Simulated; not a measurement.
**CH5NSSi: reading failed and doubtful runs**

3 inputs were typed for CH5NSSi. Each is run as it stands; the log then has to tell whether the result can be used.

Method: the settings change from run to run; program: unnamed code, Gaussian basis.

## 1. The geometry

The geometry comes from an earlier relaxation with PBE0-D4 in a triple-zeta def2 set; it is a stationary point, not always the lowest conformer.

SMILES `N=C([SiH3])S`, 9 atoms, charge 0, spin multiplicity 1.

Atoms are counted from 1 here; the program's logs count them from 0.

Bond lengths: N1–C2 1.266 Å, N1–H5 1.023 Å, C2–Si3 1.894 Å, C2–S4 1.778 Å, Si3–H6 1.486 Å, Si3–H7 1.479 Å, Si3–H8 1.487 Å, S4–H9 1.343 Å. Angles: C2–N1–H5 113.7°, N1–C2–Si3 118.6°, N1–C2–S4 123.2°, Si3–C2–S4 118.2°, C2–Si3–H6 108.3°, C2–Si3–H7 109.4°, C2–Si3–H8 108.5°, H6–Si3–H7 111.1°, H6–Si3–H8 108.3°, H7–Si3–H8 111.1°, C2–S4–H9 97.5°.

## 2. Attempt 1

The input, in.yaml:

```yaml
crystal:
  periodic: [false, false, false]
  atoms:
    - {symbol: N, position_ang: [-0.178149, 0.509360, -1.764096]}
    - {symbol: C, position_ang: [-0.391699, 0.225131, -0.548773]}
    - {symbol: Si, position_ang: [1.060444, -0.370696, 0.511229]}
    - {symbol: S, position_ang: [-1.979512, 0.412389, 0.229438]}
    - {symbol: H, position_ang: [-1.008113, 0.843316, -2.259571]}
    - {symbol: H, position_ang: [1.414466, 0.710869, 1.466197]}
    - {symbol: H, position_ang: [2.204686, -0.704137, -0.364728]}
    - {symbol: H, position_ang: [0.620032, -1.556685, 1.292893]}
    - {symbol: H, position_ang: [-1.653556, -0.115845, 1.420311]}
basis:
  gaussian: {orbitals: def2-mTZVP, final_grid: {core_spheres: 1, valence_spheres: 1, degree: 3}}
hamiltonian: {xc: {name: wB97M-V}}
output: {forces: true}
```

Command:

```sh
dft run in.yaml --threads 2 --pin off --events-out ev --progress --plain --max-ram 4352MiB
```

Standard output:

```text
Functional definition: wB97M-V
  name "wB97M-V"
  cite "Mardirossian & Head-Gordon, J. Chem. Phys. 144, 214110 (2016) doi:10.1063/1.4952647"
  cite "Becke, J. Chem. Phys. 107, 8554 (1997) doi:10.1063/1.475007"
  cite "Vydrov & Van Voorhis, J. Chem. Phys. 133, 244103 (2010) doi:10.1063/1.3521275"
  # Of w^i u^j: cxij and so on, Table III.
  parameter omega = 0.3/bohr
  parameter cx = 0.15
  parameter cx01 = 1.007
  parameter cx10 = 0.259
  parameter css00 = 0.443
  parameter css04 = -1.437
  parameter css10 = -4.535
  parameter css20 = -3.390
  parameter css43 = 4.278
  parameter cos00 = 1.000
  parameter cos10 = 1.358
  parameter cos20 = 2.924
  parameter cos21 = -8.812
  parameter cos60 = -1.390
  parameter cos61 = 9.142
  parameter b = 6.0
  parameter c = 0.01
  gx(w, u) = 1 - cx + cx01*u + cx10*w
  gss(w, u) = css00 + css04*u^4 + css10*w + css20*w^2 + css43*w^4*u^3
  gos(w, u) = cos00 + cos10*w + (cos20 + cos21*u)*w^2 + (cos60 + cos61*u)*w^6
  exchange = spin_sum(e_x_unif_sr(omega)*gx(b97_w, b97_u_x)) + cx*exact_x_sr(omega) + exact_x_lr(omega)
  correlation = spin_sum(e_c_pw_mod_same_spin*gss(b97_w, b97_u_same))
      + integral(e_c_pw_mod_opposite_spin*gos(b97_w_opposite, b97_u_opposite)) + vv10(b, c)
886 factors; integrals over basis functions are off by at most 1.1e-3 eV
282 factors; integrals over basis functions are off by at most 5.9e-6 eV
mean field evaluation 1: about -21314.2968 eV, gradient 4.7e1 eV
mean field evaluation 2: about -21312.4372 eV, gradient 5.6e1 eV
mean field evaluation 4: about -21318.9609 eV, gradient 3.0e0 eV
mean field evaluation 8: about -21303.8610 eV, gradient 1.6e1 eV
mean field evaluation 16: about -21304.8178 eV, gradient 2.0e-2 eV
mean field -21304.81778766 eV, -782.9376127725 hartree, gradient 3.8e-5 eV, S^2 0.000000; 0 other end points of the search recorded, 0 dependent functions left out
the calculation of the forces begins
reference -21304.81812217 eV, -782.9376250653 hartree; 24, 24 occupied and 73, 73 virtual orbitals, 886 factors
Total energy: -21304.81812217 eV, -782.9376250653 hartree
Atom 0 at    -0.178149     0.509360    -1.764096 Å, force    -5.101204    -2.323189    13.652518 eV/Å
Atom 1 at    -0.391699     0.225131    -0.548773 Å, force     0.984384     3.535637   -12.403043 eV/Å
Atom 2 at     1.060444    -0.370696     0.511229 Å, force    -2.394579     2.320860    -2.718312 eV/Å
Atom 3 at    -1.979512     0.412389     0.229438 Å, force     3.250724     0.018324    -3.262521 eV/Å
Atom 4 at    -1.008113     0.843316    -2.259571 Å, force     3.896132    -2.522205     6.006006 eV/Å
Atom 5 at     1.414466     0.710869     1.466197 Å, force     0.014122    -0.630307    -1.140104 eV/Å
Atom 6 at     2.204686    -0.704137    -0.364728 Å, force    -0.614806    -0.391008     0.324885 eV/Å
Atom 7 at     0.620032    -1.556685     1.292893 Å, force    -0.067223     0.626617    -0.188794 eV/Å
Atom 8 at    -1.653556    -0.115845     1.420311 Å, force     0.032451    -0.634729    -0.270634 eV/Å
Dipole moment:    -0.114597    -0.161672     0.456461 e Å
```

Wall time 6 s (2 threads of AMD EPYC 7B13, shared host); peak memory 0.42 GiB.

What is wrong: The run converged, but a converged run isn't a right one. The integration grid is far too coarse. Its energy carries the error of the grid. Fix: drop final_grid and take the default grid.

## 3. Attempt 2

The input, in.yaml:

```yaml
crystal:
  periodic: [false, false, false]
  atoms:
    - {symbol: N, position_ang: [-0.391928, 1.120592, -3.881010]}
    - {symbol: C, position_ang: [-0.861738, 0.495287, -1.207300]}
    - {symbol: Si, position_ang: [2.332978, -0.815532, 1.124703]}
    - {symbol: S, position_ang: [-4.354927, 0.907257, 0.504763]}
    - {symbol: H, position_ang: [-2.217849, 1.855295, -4.971056]}
    - {symbol: H, position_ang: [3.111826, 1.563913, 3.225633]}
    - {symbol: H, position_ang: [4.850310, -1.549102, -0.802402]}
    - {symbol: H, position_ang: [1.364069, -3.424708, 2.844364]}
    - {symbol: H, position_ang: [-3.637824, -0.254860, 3.124685]}
basis:
  gaussian: {orbitals: cc-pVDZ}
magnetization: {spin_polarized: true, initial_magnetization: 0}
hamiltonian: {xc: {name: wB97M-V}}
```

Launched as before.

Standard output:

```text
Functional definition: wB97M-V
  name "wB97M-V"
  cite "Mardirossian & Head-Gordon, J. Chem. Phys. 144, 214110 (2016) doi:10.1063/1.4952647"
  cite "Becke, J. Chem. Phys. 107, 8554 (1997) doi:10.1063/1.475007"
  cite "Vydrov & Van Voorhis, J. Chem. Phys. 133, 244103 (2010) doi:10.1063/1.3521275"
  # Of w^i u^j: cxij and so on, Table III.
  parameter omega = 0.3/bohr
  parameter cx = 0.15
  parameter cx01 = 1.007
  parameter cx10 = 0.259
  parameter css00 = 0.443
  parameter css04 = -1.437
  parameter css10 = -4.535
  parameter css20 = -3.390
  parameter css43 = 4.278
  parameter cos00 = 1.000
  parameter cos10 = 1.358
  parameter cos20 = 2.924
  parameter cos21 = -8.812
  parameter cos60 = -1.390
  parameter cos61 = 9.142
  parameter b = 6.0
  parameter c = 0.01
  gx(w, u) = 1 - cx + cx01*u + cx10*w
  gss(w, u) = css00 + css04*u^4 + css10*w + css20*w^2 + css43*w^4*u^3
  gos(w, u) = cos00 + cos10*w + (cos20 + cos21*u)*w^2 + (cos60 + cos61*u)*w^6
  exchange = spin_sum(e_x_unif_sr(omega)*gx(b97_w, b97_u_x)) + cx*exact_x_sr(omega) + exact_x_lr(omega)
  correlation = spin_sum(e_c_pw_mod_same_spin*gss(b97_w, b97_u_same))
      + integral(e_c_pw_mod_opposite_spin*gos(b97_w_opposite, b97_u_opposite)) + vv10(b, c)
879 factors; integrals over basis functions are off by at most 7.4e-4 eV
284 factors; integrals over basis functions are off by at most 5.4e-5 eV
mean field evaluation 1: about -21233.3268 eV, gradient 6.6e1 eV
mean field evaluation 2: about -20777.9433 eV, gradient 1.4e2 eV
mean field evaluation 4: about -21266.1982 eV, gradient 3.8e1 eV
mean field evaluation 8: about -21274.6309 eV, gradient 1.6e1 eV
mean field evaluation 16: about -21277.5125 eV, gradient 5.6e-1 eV
mean field evaluation 32: about -21285.1781 eV, gradient 1.6e0 eV
mean field evaluation 64: about -21276.3306 eV, gradient 2.2e1 eV
mean field evaluation 96: about -21287.6193 eV, gradient 2.2e-1 eV
mean field evaluation 128: about -21288.2319 eV, gradient 1.2e-1 eV
Error: SIGTERM received: run cancelled behind 150 evaluations of the mean field
```

Wall time 91 s (2 threads of AMD EPYC 7B13, shared host).

What is wrong: The run hit its time limit. The geometry is stretched to more than twice its size. The shortest distance is 2.25 Å (N1–H5), against 1.02 Å in the relaxed molecule. Cure: use the relaxed coordinates.

## 4. Attempt 3

The input, in.yaml:

```yaml
crystal:
  periodic: [false, false, false]
  atoms:
    - {symbol: N, position_ang: [-0.124704, 0.356552, -1.058457]}
    - {symbol: C, position_ang: [-0.235019, 0.135078, -0.329264]}
    - {symbol: Si, position_ang: [0.742311, -0.222418, 0.357860]}
    - {symbol: S, position_ang: [-1.187707, 0.247434, 0.160607]}
    - {symbol: H, position_ang: [-0.604868, 0.590321, -1.581700]}
    - {symbol: H, position_ang: [0.990126, 0.497609, 0.879718]}
    - {symbol: H, position_ang: [1.322812, -0.492896, -0.255310]}
    - {symbol: H, position_ang: [0.434022, -1.089680, 0.905025]}
    - {symbol: H, position_ang: [-0.992134, -0.081092, 0.994218]}
basis:
  gaussian: {orbitals: "6-31G*"}
magnetization: {spin_polarized: true, initial_magnetization: 2}
hamiltonian: {xc: {name: SPW92}}
```

Same command.

Standard output:

```text
Functional definition: SPW92
  name "SPW92"
  cite "Dirac, Proc. Camb. Phil. Soc. 26, 376 (1930) doi:10.1017/S0305004100016108"
  cite "Slater, Phys. Rev. 81, 385 (1951) doi:10.1103/PhysRev.81.385"
  cite "Perdew & Wang, Phys. Rev. B 45, 13244 (1992) doi:10.1103/PhysRevB.45.13244"
  exchange = slater_x
  correlation = pw_c
983 factors; their error is unknown
mean field evaluation 1: about -21070.9936 eV, gradient 1.2e2 eV
mean field evaluation 2: about -20738.8979 eV, gradient 2.6e2 eV
mean field evaluation 4: about -21122.1473 eV, gradient 2.9e1 eV
mean field evaluation 8: about -21127.2245 eV, gradient 1.8e-1 eV
mean field evaluation 16: about -21127.1679 eV, gradient 4.3e-4 eV
mean field evaluation 32: about -21126.9481 eV, gradient 4.4e0 eV
mean field -21127.16790026 eV, -776.4090998258 hartree, gradient 1.8e-5 eV, S^2 2.000992; 4 other end points of the search recorded, 0 dependent functions left out
reference -21127.16793164 eV, -776.4091009790 hartree; 25, 23 occupied and 53, 55 virtual orbitals, 983 factors
Total energy: -21127.16793164 eV, -776.4091009790 hartree
```

Run time: 1.3 s. Hardware: 2 threads of AMD EPYC 7B13, shared host; peak memory 0.42 GiB.

Diagnosis: It ended without an error, which proves nothing about the input. The geometry is squeezed well below its size. The shortest distance is 0.75 Å (N1–H5), against 1.02 Å in the relaxed molecule. It also asks for charge 0 and multiplicity 3, another species or state than the molecule above. Its energy is no property of the relaxed molecule. To mend it, use the relaxed coordinates, and set charge and spin to those of the species named.

## 5. How the tries ended

```csv
attempt,level,ended,cause,time
1,wB97M-V/def2-mTZVP,converged,the integration grid is far too coarse,6 s
2,wB97M-V/cc-pVDZ,timeout,the geometry is stretched to more than twice its size,91 s
3,SPW92/6-31G*,converged,the geometry is squeezed well below its size,1.3 s
```

In words: 2 converged, 1 timeout. The dangerous case is the input that converges on a wrong geometry, charge, spin, basis or grid: often only a look at the input shows it.
